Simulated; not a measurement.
# Sn: altered inputs and their outcomes

This session on Sn sets out to alter the input in ways that users do by mistake, and trace each outcome to its cause.

Computed with an electronic-structure code (DFT PBEsol, scalar-relativistic, plane waves, PAW for the base; runs at other levels say so in their headings and inputs, unless a step's input says otherwise).

2 further runs of the same task are left out: 1 for a broken database entry, 1 set aside as unsound or not needed. Runs told in other sessions of the task aren't counted.

**1. The system as given**

Symmetry: I4/mmm, No. 139, tetragonal system. The conventional cell has a = 3.182 Å, b = 3.182 Å, c = 5.831 Å, α = 90.00°, β = 90.00°, γ = 90.00°. Around Sn (site symmetry 4/mmm) lie 4 Sn at 3.18 Å.

Structure file:

```
Sn
1.0
    -1.59075    1.59075    2.91565
     1.59075   -1.59075    2.91565
     1.59075    1.59075   -2.91565
Sn
1
Cartesian
  0.0000 0.0000 0.0000
```

Source of the structure: the Crystallography Open Database. It is taken as it stands there.

**2. The base run, which the others are set against**

The input, input.yaml:

```yaml
crystal:
  lattice:
    - [-1.59075, 1.59075, 2.91565]
    - [1.59075, -1.59075, 2.91565]
    - [1.59075, 1.59075, -2.91565]
  atoms:
    - { symbol: Sn, position: [0.0, 0.0, 0.0] }
basis:
  ecutwfc: 420
kpoints:
  mp_grid: { grid: [18, 18, 18] }
hamiltonian:
  xc: pbesol
scf:
  occupations: { method: gaussian, width: 0.1 }
output:
  forces: true
  stress: true
  eigenvalues: true
  populations: true
```

It was run beforehand and gave: -5949.6791 eV/atom at zero smearing, pressure -4.11 GPa, largest force 0.000 eV/Å, no gap on the mesh, in 6 SCF cycles and 23 s.

The trials below also drop the population analysis, and some take a cap on SCF cycles, a coarser mesh or a wider smearing so that they end quickly.

**3. Trial 1**

Changes to input.yaml since step 2:

```diff
@@ -15,2 +15,5 @@
   occupations: { method: gaussian, width: 0.1 }
+  max_iter: 2
+  convergence: { accept_max_iter: true }
+  initial_density: { chi_scale: 0, normalization: atom }
 output:
@@ -19,2 +22 @@
   eigenvalues: true
-  populations: true
```

Run with:

```bash
$ dft run input.yaml --threads 1 --pin off --max-ram 2560MiB --backend cpu --events-out ev --progress --plain --runs-dir out
```

Log:

```text
Warning: output.stress: scf.convergence.accept_max_iter lets an SCF close with its threshold on dr2 unmet. What such a close leaves in the stress no threshold then bounds, and a free energy that looks settled does not show it. To mend it, remove scf.convergence.accept_max_iter
settings of this run that can trade accuracy for cost: scf.convergence.accept_max_iter: true. Do not mix this run's numbers with those of runs without the same settings; the input reference describes each key
Warning: RAYON_NUM_THREADS=1 ignored (pool sized by the plan → 1); use --threads N
Engine: dft, x86_64-unknown-linux-gnu
Pseudopotentials: kind: paw
Pseudopotential: Sn, paw, valence charge 14, recommended cutoff 420 eV (normal), Sn.paw
Functional definition: PBEsol
  exchange = pbesol_x
  correlation = pbesol_c
Crystal: 1 atoms, lattice volume = 29.512 Å³
Basis set: ecut = 420 eV, 581 PW (Γ), exchange–correlation on 50×50×50 points (8 copies of the dense FFT grid, shifted against one another)
Bands: 11, of which v1, the nominal top of the filled ones, is band 7 counted from 1 (6 counted from 0)
Symmetry: 16 space group operations
Space group: I4/mmm (ITA 139), of the structure as read, at distance tolerance 3.1e-5 Å
k-points: 480 of 5832
Non-local potential: Sn, projectors of the file, l = 0: 2, l = 1: 2, l = 2: 2, l = 3: 2
PAW form: soft (Blöchl's): semilocal exchange-correlation on the pseudo side does not see the compensation charge
PAW frozen core: Sn, regenerated for the run's functional, and the local potential with it (the file was generated under x = pbe(κ = 0.804, μ = 0.2195149727645171), c = pbe(β = 0.06672455060314922))
PAW one-centre angular grid: Sn, 590 points (default); XC on 64 Gauss nodes
Initial density: superposition of atomic densities (neutral atoms: chi_scale 0, normalization atom)
Initial wavefunctions: pseudopotential atomic-orbital guess
Functional: x = pbesol(κ = 0.804, μ = 0.12345679012345678), c = pbesol(β = 0.046)
iter 1 solved again at ethr=3.27e-4 eV; its pass at ethr=3.10e-3 eV (dr2=4.58e-2 eV) is discarded
SCF iter   1: F=—  HF=-5949.699292 eV  |F-HF|=—  |Δ(HF+E_count)|=         —  Δρ=1.09e-2  dr2=4.74e-2  ethr=3.27e-4  ⟨swp⟩=2.8  Hψ=62419  notcnv=0
preconditioner: auto → Kerker (q_TF=auto, 2.409 Å⁻¹)  [metal: Δε(μ)=0.015 eV  Ē_g=22.444 eV  σ=0.100 eV  W_gap=0.08  n_scr=10 (ndim 8)  ℏωp=25.6 eV  f_vac=0.000  D(μ)=0.56/eV (n_scr^D=0)]
SCF iter   2: F=-5949.677732 eV  HF=-5949.686178 eV  |F-HF|=8.45e-3  |Δ(HF+E_count)|=   1.31e-2  Δρ=6.91e-3  dr2=1.76e-2  ethr=3.27e-4  ⟨swp⟩=3.6  Hψ=33766  notcnv=0
stopped at the declared iteration budget: scf.max_iter = 2 spent with dr2 = 1.8e-2 eV against the standard gate 1.0e-7 eV (scf.convergence.accept_max_iter; the run is reported unconverged — every observable carries the unconverged density's error)
SCF 1 stopped at its iteration budget after 2 iterations (unconverged): F = -5949.677732 eV  dr2 = 1.76e-2
SCF stopped at the declared iteration budget after 2 iterations (unconverged)
Free energy (F): -5949.677732 eV
Harris-Foulkes:  -5949.686178 eV  (|F-HF|=8.45e-3)
Internal energy: -5949.674862 eV  (E = F + TS)
E sigma→0 (E₀):  -5949.676297 eV
Entropy (-TS):   -0.002870 eV (-2.870 meV/atom)
Fermi energy:    9.593021 eV
--- Per-component energies (eV) ---
  E_band       = -95.224002
  E_kinetic    = 185.547332
  E_local      = -889.138253  (includes V_loc(G=0)·N_el)
  E_nonlocal   = -31.191257
  E_hartree    = 541.799873
  E_xc         = -379.163756
  E_vxc        = -96.639923  (∫ρ·V_xc dr)
  E_paw        = -4063.084964  (= ΣΔE_a)
  E_vpaw       = -351.364096  (= ΣTr[D̂ρ^β])
  E_aug_tail   = -0.000000  (compensation charges beyond the density's cutoff)
  E_ewald      = -1314.728677
  E_core_change = 0.284840  (= ΣΔE_core)
  E_smearing   = -0.002870  (= −TS)
  E_closure    = 0.000000  (closes the sum)
  Σ components = -5949.677732   (vs F -5949.677732, Δ=0.00e0)
--- Forces (eV/Å), atoms counted from 1 ---
  atom   1  Sn    -0.00000000     0.00000000    -0.00000000
  max |Σ_I F_I| component: 2.65e-23 eV/Å
--- Stress (GPa, compression-positive) ---
       -3.346225       0.000000       0.000000
        0.000000      -3.346225       0.000000
       -0.000000      -0.000000      -5.557597
  P = ⅓ Tr σ = -4.0833 GPa (-40.833 kbar)
--- Band table (eV; the first three rows and the last of 480) ---
  k-point 0: bands = ["-11.7738", "-11.6427", "-11.5636", "-11.5636", "-11.5050", "-1.0194", "15.3819", "16.8420", "16.8420", "20.1328", "20.6131"]
  k-point 1: bands = ["-11.7635", "-11.6383", "-11.5666", "-11.5635", "-11.5092", "-0.9251", "15.3010", "16.2322", "16.4350", "19.8839", "20.1948"]
  k-point 2: bands = ["-11.7337", "-11.6260", "-11.5753", "-11.5630", "-11.5216", "-0.6421", "15.0205", "15.0539", "15.5200", "18.7528", "19.6803"]
  k-point 479: bands = ["-11.7991", "-11.6560", "-11.4993", "-11.4993", "-11.4919", "2.3190", "5.3576", "13.8446", "13.8446", "17.1587", "17.4299"]
settings of this run that can trade accuracy for cost: scf.convergence.accept_max_iter: true. Do not mix this run's numbers with those of runs without the same settings; the input reference describes each key
```

It took 26 s on 1 thread of Intel Xeon at 2.50GHz (Skylake/Cascade Lake), shared host; peak memory 0.47 GiB.

Cause: The run ended without meeting its threshold. The fault is an unconverged density accepted at the iteration limit. The numbers come from a density that isn't self-consistent. The cure is a higher limit and no acceptance.

**4. Trial 2**

Changes to input.yaml since step 2:

```diff
@@ -13,2 +13,3 @@
   xc: pbesol
+  hubbard: { sites: [{ species: Fe, l: d, u_eff: 4.0 }] }
 scf:
@@ -19,2 +20 @@
   eigenvalues: true
-  populations: true
```

Run with:

```bash
$ dft run input.yaml --threads 1 --pin off --max-ram 2560MiB --backend cpu --events-out ev --progress --plain --runs-dir out
```

Log:

```text
Error: inconsistent input (hamiltonian.hubbard.sites[].species, crystal.atoms): hamiltonian.hubbard: Fe is not a species of this cell
```

Run time: 0.38 s. Hardware: 1 thread of Intel Xeon at 2.50GHz (Skylake/Cascade Lake), shared host; peak memory 0.089 GiB.

**Diagnosis.** The program refused the input before any cycle. The fault is a Hubbard U on a species that isn't in the cell. The entry names no atom of the cell. Remedy: the entry removed.

**5. Trial 3**

The input, input.yaml:

```yaml
crystal:
  lattice:
    - [-1.59075, 1.59075, 2.91565]
    - [1.59075, -1.59075, 2.91565]
    - [1.59075, 1.59075, -2.91565]
  atoms:
    - { symbol: Sn, position: [0.0808420389, -0.0069819824, 0.0235827867] }
basis:
  ecutwfc: 420
kpoints:
  mp_grid: { grid: [8, 8, 8] }
hamiltonian:
  xc: pbesol
scf:
  occupations: { method: gaussian, width: 0.1 }
output:
  forces: true
  stress: true
  eigenvalues: true
relax:
  adjacent_minimum: "off"
  f_tol: 0.005
  max_steps: 3
  cell: { stress_tol: 0.05 }
```

Run with:

```bash
$ dft run input.yaml --threads 1 --pin off --max-ram 2560MiB --backend cpu --events-out ev --progress --plain --runs-dir out
```

Log:

```text
Warning: RAYON_NUM_THREADS=1 ignored (pool sized by the plan → 1); use --threads N
Engine: dft, x86_64-unknown-linux-gnu
Pseudopotentials: kind: paw
Pseudopotential: Sn, paw, valence charge 14, recommended cutoff 420 eV (normal), Sn.paw
Functional definition: PBEsol
  exchange = pbesol_x
  correlation = pbesol_c
Crystal: 1 atoms, lattice volume = 29.512 Å³
Basis set: ecut = 420 eV, 581 PW (Γ), exchange–correlation on 50×50×50 points (8 copies of the dense FFT grid, shifted against one another)
Bands: 11, of which v1, the nominal top of the filled ones, is band 7 counted from 1 (6 counted from 0)
Symmetry: 16 space group operations
Space group: I4/mmm (ITA 139), of the structure as read, at distance tolerance 3.1e-5 Å
k-points: 59 of 512
Non-local potential: Sn, projectors of the file, l = 0: 2, l = 1: 2, l = 2: 2, l = 3: 2
PAW form: soft (Blöchl's): semilocal exchange-correlation on the pseudo side does not see the compensation charge
PAW frozen core: Sn, regenerated for the run's functional, and the local potential with it (the file was generated under x = pbe(κ = 0.804, μ = 0.2195149727645171), c = pbe(β = 0.06672455060314922))
PAW one-centre angular grid: Sn, 590 points (default); XC on 64 Gauss nodes
Initial density: superposition of atomic densities (neutral atoms: chi_scale 0, normalization atom), corrected by the library's trained network
Initial wavefunctions: pseudopotential atomic-orbital guess
Functional: x = pbesol(κ = 0.804, μ = 0.12345679012345678), c = pbesol(β = 0.046)
SCF iter   1: F=—  HF=-5949.657766 eV  |F-HF|=—  |Δ(HF+E_count)|=         —  Δρ=2.46e-3  dr2=1.15e-3  ethr=1.77e-3  ⟨swp⟩=5.1  Hψ=3850  notcnv=0
preconditioner: auto → Kerker (q_TF=auto, 2.409 Å⁻¹)  [metal: Δε(μ)=0.069 eV  Ē_g=22.697 eV  σ=0.100 eV  W_gap=0.36  n_scr=10 (ndim 8)  ℏωp=25.6 eV  f_vac=0.000  D(μ)=1.08/eV (n_scr^D=10)]
SCF iter   2: F=—  HF=-5949.656618 eV  |F-HF|=—  |Δ(HF+E_count)|=   1.15e-3  Δρ=1.18e-3  dr2=3.14e-4  ethr=8.18e-6  ⟨swp⟩=2.6  Hψ=1459  notcnv=0
SCF iter   3: F=—  HF=-5949.656522 eV  |F-HF|=—  |Δ(HF+E_count)|=   9.56e-5  Δρ=2.15e-4  dr2=1.41e-5  ethr=2.24e-6  ⟨swp⟩=2.0  Hψ=1049  notcnv=0
SCF iter   4: F=—  HF=-5949.656524 eV  |F-HF|=—  |Δ(HF+E_count)|=   2.18e-6  Δρ=1.77e-4  dr2=9.14e-6  ethr=1.01e-7  ⟨swp⟩=2.0  Hψ=1051  notcnv=0
SCF iter   5: F=—  HF=-5949.656519 eV  |F-HF|=—  |Δ(HF+E_count)|=   5.64e-6  Δρ=4.28e-5  dr2=7.93e-7  ethr=6.53e-8  ⟨swp⟩=2.1  Hψ=983  notcnv=0
SCF iter   6: F=-5949.656518 eV  HF=-5949.656518 eV  |F-HF|=1.99e-9  |Δ(HF+E_count)|=   4.41e-7  Δρ=4.35e-6  dr2=4.31e-9  ethr=7.14e-10  ⟨swp⟩=4.3  Hψ=3228  notcnv=0
SCF 1 converged in 6 iterations: F = -5949.656518 eV  dr2 = 4.31e-9
relax step   1: F+E_penalty+E_count = -5949.65651837 eV  Δ(F+E_penalty+E_count) = +0.000e0 eV  max|allowed force component| = 0.000e0 eV/Å  Δτ_max = 0.0000 Å  P = -4.118 GPa  Ω = 29.512 Å³  (6 SCF iters, dr2 threshold 1.00e-7 eV, accepted)
Crystal: 1 atoms, lattice volume = 26.802 Å³
Basis set: ecut = 420 eV, 509 PW (Γ), exchange–correlation on 50×50×50 points (8 copies of the dense FFT grid, shifted against one another)
Initial density: handed on by an earlier stage of this run
Initial wavefunctions: those handed on with the density
iter 1 solved again at ethr=3.27e-6 eV; its pass at ethr=3.10e-3 eV (dr2=4.58e-4 eV) is discarded
SCF iter   1: F=—  HF=-5949.705682 eV  |F-HF|=—  |Δ(HF+E_count)|=         —  Δρ=1.33e-3  dr2=5.05e-4  ethr=3.27e-6  ⟨swp⟩=2.2  Hψ=6237  notcnv=0
preconditioner: auto → Kerker (q_TF=auto, 2.448 Å⁻¹)  [metal: Δε(μ)=0.063 eV  Ē_g=23.153 eV  σ=0.100 eV  W_gap=0.35  n_scr=10 (ndim 8)  ℏωp=26.8 eV  f_vac=0.000  D(μ)=1.19/eV (n_scr^D=10)]
SCF iter   2: F=—  HF=-5949.705624 eV  |F-HF|=—  |Δ(HF+E_count)|=   5.74e-5  Δρ=8.84e-4  dr2=2.12e-4  ethr=3.27e-6  ⟨swp⟩=1.0  Hψ=649  notcnv=0
SCF iter   3: F=—  HF=-5949.705597 eV  |F-HF|=—  |Δ(HF+E_count)|=   2.74e-5  Δρ=1.95e-4  dr2=1.30e-5  ethr=1.52e-6  ⟨swp⟩=1.2  Hψ=670  notcnv=0
SCF iter   4: F=—  HF=-5949.705595 eV  |F-HF|=—  |Δ(HF+E_count)|=   1.79e-6  Δρ=5.86e-5  dr2=8.22e-7  ethr=9.28e-8  ⟨swp⟩=2.3  Hψ=1061  notcnv=0
SCF iter   5: F=-5949.705595 eV  HF=-5949.705595 eV  |F-HF|=1.11e-8  |Δ(HF+E_count)|=   5.13e-8  Δρ=8.54e-6  dr2=2.77e-8  ethr=7.14e-10  ⟨swp⟩=5.8  Hψ=3037  notcnv=0
SCF 2 converged in 5 iterations: F = -5949.705595 eV  dr2 = 2.77e-8
relax step   2: F+E_penalty+E_count = -5949.70559528 eV  Δ(F+E_penalty+E_count) = -4.908e-2 eV  max|allowed force component| = 0.000e0 eV/Å  Δτ_max = 0.0000 Å  P = -0.218 GPa  Ω = 26.802 Å³  energy of the carried Pulay correction = +4.709e-4 eV  (5 SCF iters, dr2 threshold 1.00e-7 eV, accepted)
Crystal: 1 atoms, lattice volume = 26.048 Å³
Basis set: ecut = 420 eV, 501 PW (Γ), exchange–correlation on 50×50×50 points (8 copies of the dense FFT grid, shifted against one another)
iter 1 solved again at ethr=5.16e-6 eV; its pass at ethr=3.10e-3 eV (dr2=7.23e-4 eV) is discarded
SCF iter   1: F=—  HF=-5949.729964 eV  |F-HF|=—  |Δ(HF+E_count)|=         —  Δρ=1.50e-3  dr2=7.73e-4  ethr=5.16e-6  ⟨swp⟩=2.1  Hψ=5928  notcnv=0
preconditioner: auto → none  [insulator: Δε(μ)=0.177 eV  Ē_g=23.304 eV  σ=0.100 eV  W_gap=0.73  n_scr=10 (ndim 8)  ℏωp=27.2 eV  f_vac=0.000  D(μ)=0.64/eV (n_scr^D=0)  ε∞_Penn≈2.4]
SCF iter   2: F=—  HF=-5949.729744 eV  |F-HF|=—  |Δ(HF+E_count)|=   2.20e-4  Δρ=6.00e-4  dr2=1.11e-4  ethr=5.16e-6  ⟨swp⟩=1.0  Hψ=649  notcnv=0
SCF iter   3: F=—  HF=-5949.729714 eV  |F-HF|=—  |Δ(HF+E_count)|=   2.97e-5  Δρ=5.54e-5  dr2=3.94e-7  ethr=7.92e-7  ⟨swp⟩=1.6  Hψ=705  notcnv=0
SCF iter   4: F=—  HF=-5949.729714 eV  |F-HF|=—  |Δ(HF+E_count)|=   4.37e-7  Δρ=4.15e-6  dr2=2.91e-9  ethr=2.82e-9  ⟨swp⟩=2.7  Hψ=1083  notcnv=0
SCF iter   5: F=—  HF=-5949.729714 eV  |F-HF|=—  |Δ(HF+E_count)|=  7.58e-10  Δρ=1.19e-6  dr2=1.92e-10  ethr=2.08e-11  ⟨swp⟩=2.0  Hψ=1061  notcnv=0
SCF iter   6: F=—  HF=-5949.729714 eV  |F-HF|=—  |Δ(HF+E_count)|=  6.91e-11  Δρ=2.73e-7  dr2=1.05e-11  ethr=1.37e-12  ⟨swp⟩=2.0  Hψ=1042  notcnv=0
SCF iter   7: F=-5949.729714 eV  HF=-5949.729714 eV  |F-HF|=9.09e-13  |Δ(HF+E_count)|=  3.64e-12  Δρ=7.16e-8  dr2=6.76e-13  ethr=1.00e-12  ⟨swp⟩=5.0  Hψ=2252  notcnv=0
SCF 3 converged in 7 iterations: F = -5949.729714 eV  dr2 = 6.76e-13
relax step   3: F+E_penalty+E_count = -5949.72971361 eV  Δ(F+E_penalty+E_count) = -2.412e-2 eV  max|allowed force component| = 0.000e0 eV/Å  Δτ_max = 0.0000 Å  P = +1.249 GPa  Ω = 26.048 Å³  energy of the carried Pulay correction = +6.029e-4 eV  (7 SCF iters, accepted)
Step failed. What follows is not a result of the run: it is the report of the last solve that finished, which converged after 7 SCF iterations.
Free energy (F): -5949.729714 eV
Harris-Foulkes:  -5949.729714 eV  (|F-HF|=9.09e-13)
Internal energy: -5949.726511 eV  (E = F + TS)
E sigma→0 (E₀):  -5949.728112 eV
Entropy (-TS):   -0.003202 eV (-3.202 meV/atom)
Fermi energy:    11.529819 eV
--- Per-component energies (eV) ---
  E_band       = -73.854094
  E_kinetic    = 187.087593
  E_local      = -798.677032  (includes V_loc(G=0)·N_el)
  E_nonlocal   = -30.850632
  E_hartree    = 509.251345
  E_xc         = -380.008654
  E_vxc        = -97.744585  (∫ρ·V_xc dr)
  E_paw        = -4063.543324  (= ΣΔE_a)
  E_vpaw       = -352.172146  (= ΣTr[D̂ρ^β])
  E_aug_tail   = -0.000000  (compensation charges beyond the density's cutoff)
  E_ewald      = -1373.270647
  E_core_change = 0.284840  (= ΣΔE_core)
  E_smearing   = -0.003202  (= −TS)
  E_closure    = 0.000000  (closes the sum)
  Σ components = -5949.729714   (vs F -5949.729714, Δ=0.00e0)
--- Forces (eV/Å), atoms counted from 1 ---
  atom   1  Sn    -0.00000000     0.00000000    -0.00000000
  max |Σ_I F_I| component: 1.89e-29 eV/Å
--- Stress (GPa, compression-positive) ---
        2.963443       0.000000       0.000000
        0.000000       2.963443      -0.000000
        0.000000       0.000000      -2.271734
  P = ⅓ Tr σ = 1.2184 GPa (12.184 kbar)
--- Band table (eV; the first three rows and the last of 59) ---
  k-point 0: bands = ["-10.2372", "-10.1204", "-10.0667", "-10.0667", "-9.9574", "-0.0924", "19.0259", "19.4809", "19.4809", "22.4032", "23.2290"]
  k-point 1: bands = ["-10.1815", "-10.0995", "-10.0861", "-10.0564", "-9.9803", "0.4111", "17.2546", "17.7198", "17.9155", "20.3167", "22.9311"]
  k-point 2: bands = ["-10.1328", "-10.0755", "-10.0424", "-10.0298", "-10.0170", "1.9265", "14.5908", "15.3513", "15.5982", "18.3992", "19.8924"]
  k-point 58: bands = ["-10.2917", "-10.1712", "-9.9409", "-9.9409", "-9.9263", "4.6210", "6.6935", "15.2519", "15.2519", "18.7073", "18.9860"]
End of that report.
Error: variable-cell relaxation did not converge after 3 steps: max|allowed force component| = 0.00e0 eV/Å (threshold 5.0e-3), largest principal stress residual = 2.99e0 GPa on the free part of the cell (threshold 5.0e-2). Raise `relax.max_steps` over both its present limit and 3, loosen the thresholds, or start from a cell closer to the target (`relax.cell.p_target` or `relax.cell.sigma_target`). Where this run's directory can be resumed (`checkpoint.write`), a resume goes on for up to `relax.max_steps` more
```

Wall time 11 s (1 thread of Intel Xeon at 2.50GHz (Skylake/Cascade Lake), shared host); peak memory 0.32 GiB.

**Diagnosis.** The run ended without meeting its threshold. The fault is a relaxation cut at too few steps. Forces or stress still stood over their tolerances at the last step allowed. Remedy: more steps.

[end of part 1 of 2]
